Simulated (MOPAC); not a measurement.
# MNDOD run of IF (iodine monofluoride)

What is the vertical ionisation energy of IF (iodine monofluoride) at MNDOD? 

Program for the calculation: MOPAC 23.2.5.

1 further run of the same task is left out (set aside as unsound or not needed).

**Experimental background.**

From Huber and Herzberg, Constants of Diatomic Molecules, for the gas: harmonic wavenumber 610.24 cm⁻¹.

The results are compared with them further down.

### 1 The molecule

IF has 2 atoms, charge 0, and is taken as a singlet. SMILES: `FI`. The shape was relaxed beforehand at MNDOD.

Bond lengths: F1–I2 1.949 Å.

### 2 The harmonic vibrations at MNDOD

The input, fi.mop:

```
mndod thermo(200,600,200) force aux(precision=9) threads=1
iodine monofluoride, MNDOD

F     -0.006886 +1     0.007532 +1    -0.018399 +1
I      0.002302 +1    -0.007695 +1     1.930944 +1
```

Started as:

```
$ mopac fi.mop
```

fi.out, cut to the lines that bear on the results:

```text
MOPAC v23.2.5
MNDOD CALCULATION RESULTS
[...]
           Empirical Formula: F I  =     2 atoms
      MOLECULAR POINT GROUP   :   C*v
[...]
 DIPOLE           X         Y         Z       TOTAL
 POINT-CHG.     3.255     0.000     0.000     3.255
 HYBRID        -0.964     0.000     0.000     0.964
 SUM            2.291     0.000     0.000     2.291
          GRADIENT NORM =   0.00195
[...]
          ZERO POINT ENERGY       1.142 KCAL/MOL
[...]
 FREQUENCY           798.63         F 1 -- I 2        +100.0% (100.0%)    100.0%
[...]
   TEMP. (K)   PARTITION FUNCTION   H.O.F.    ENTHALPY  HEAT CAPACITY ENTROPY
                                   KCAL/MOL   CAL/MOLE    CAL/K/MOL  CAL/K/MOL
 298.00  VIB.     0.1022D+01                    49.3663     0.6525     0.2082
         ROT.     0.7716D+03                   592.2035     1.9873    15.1995
         INT.     0.7883D+03                   641.5697     2.6398    15.4077
         TRA.     0.1704D+28                  1480.5087     4.9681    40.8418
         TOT.                      -28.361    2122.0784     7.6079    56.2495
 200.00  VIB.     0.1003D+01                     7.3295     0.2112     0.0430
         ROT.     0.5179D+03                   397.4520     1.9873    14.4071
[...]
           FORCE CONSTANT IN CARTESIAN COORDINATES (Millidynes/A)
    ATOM   CHEMICAL       X               Y               Z
   NUMBER   SYMBOL  FORCE CONSTANT  FORCE CONSTANT  FORCE CONSTANT
      1       F        6.209085        0.004773        0.004773
      2       I        6.209085        0.004773        0.004773
[...]
 * JOB ENDED NORMALLY *
[...]
```

It took 0.04 s on 1 thread of Arm Neoverse V1, shared host.

### 3 The doublet cation: the energy at MNDOD

The input, calc.mop:

```
MNDOD CHARGE=1 DISP 1SCF DOUBLET UHF AUX(PRECISION=9) THREADS=1
FI energy

F -0.006886 1 0.007532 1 -0.018399 1
I 0.002302 1 -0.007695 1 1.930944 1
```

Started as:

```
$ mopac calc.mop
```

calc.out, cut to the lines that bear on the results:

```text
MOPAC v23.2.5
MNDOD CALCULATION RESULTS
[...]
           Empirical Formula: F I  =     2 atoms
      MOLECULAR POINT GROUP   :   C*v
[...]
     SCF FIELD WAS ACHIEVED
[...]
                              SUM =        196.78498 KCAL/MOL = FINAL HEAT OF FORMATION
          TOTAL ENERGY            =       -699.69946 EV
          ELECTRONIC ENERGY       =      -1028.14187 EV
          CORE-CORE REPULSION     =        328.44241 EV
          COSMO AREA              =         78.77 SQUARE ANGSTROMS
          COSMO VOLUME            =         63.01 CUBIC ANGSTROMS
          IONIZATION POTENTIAL    =         15.993602 EV
          ALPHA SOMO LUMO (EV)    =        -16.456 -7.524
          BETA  SOMO LUMO (EV)    =        -15.994 -9.739
          NO. OF ALPHA ELECTRONS  =          7
          NO. OF BETA  ELECTRONS  =          6
          MOLECULAR WEIGHT        =        145.9029         POINT GROUP:  C*v
[...]
                             CARTESIAN COORDINATES
   1    F       -0.006886000     0.007532000    -0.018399000
   2    I        0.002302000    -0.007695000     1.930944000
           Empirical Formula: F I  =     2 atoms
      MOLECULAR POINT GROUP   :   C*v
[...]
              NET ATOMIC CHARGES AND DIPOLE CONTRIBUTIONS
  ATOM NO.   TYPE          CHARGE      No. of ELECS.   s-Pop       p-Pop       d-Pop
    1          F          -0.312675        7.3127     1.91109     5.40159
    2          I           1.312675        5.6873     1.94214     3.67881     0.06638
 DIPOLE           X         Y         Z       TOTAL
 POINT-CHG.     0.020    -0.032     4.147     4.147
 HYBRID        -0.004     0.007    -0.843     0.843
 SUM            0.016    -0.026     3.304     3.304
[...]
                    (S**2)  =    0.752305
[...]
 * JOB ENDED NORMALLY *
[...]
```

Run time: 0.02 s. Hardware: 1 thread of Arm Neoverse V1, shared host.

### 4 Results

Level: MNDOD.

| quantity | value |
| --- | --- |
| run 2, MNDOD: heat of formation | -28.4 kcal/mol |
| run 2, MNDOD: harmonic wavenumber | 799 cm⁻¹ |
| run 2, MNDOD: zero-point energy | 4.8 kJ/mol |
| doublet cation: total energy | -25.71348 Eh |
| doublet cation: HOMO energy (over α and β) | -15.99 eV |
| doublet cation: LUMO energy (over α and β) | -9.74 eV |
| doublet cation: heat of formation | 196.8 kcal/mol |
| doublet cation: ⟨S²⟩ | 0.752 |
| vertical ionisation energy (to the doublet cation) | 9.763 eV |

In words: Removing an electron at fixed nuclei costs 9.76 eV (942 kJ/mol). The one mode (run 2, MNDOD) is real, so the shape is a minimum at this level. The measured harmonic wavenumber is 610 cm⁻¹ (Huber and Herzberg, Constants of Diatomic Molecules); the computed value is 188 cm⁻¹ (31 %) too high.
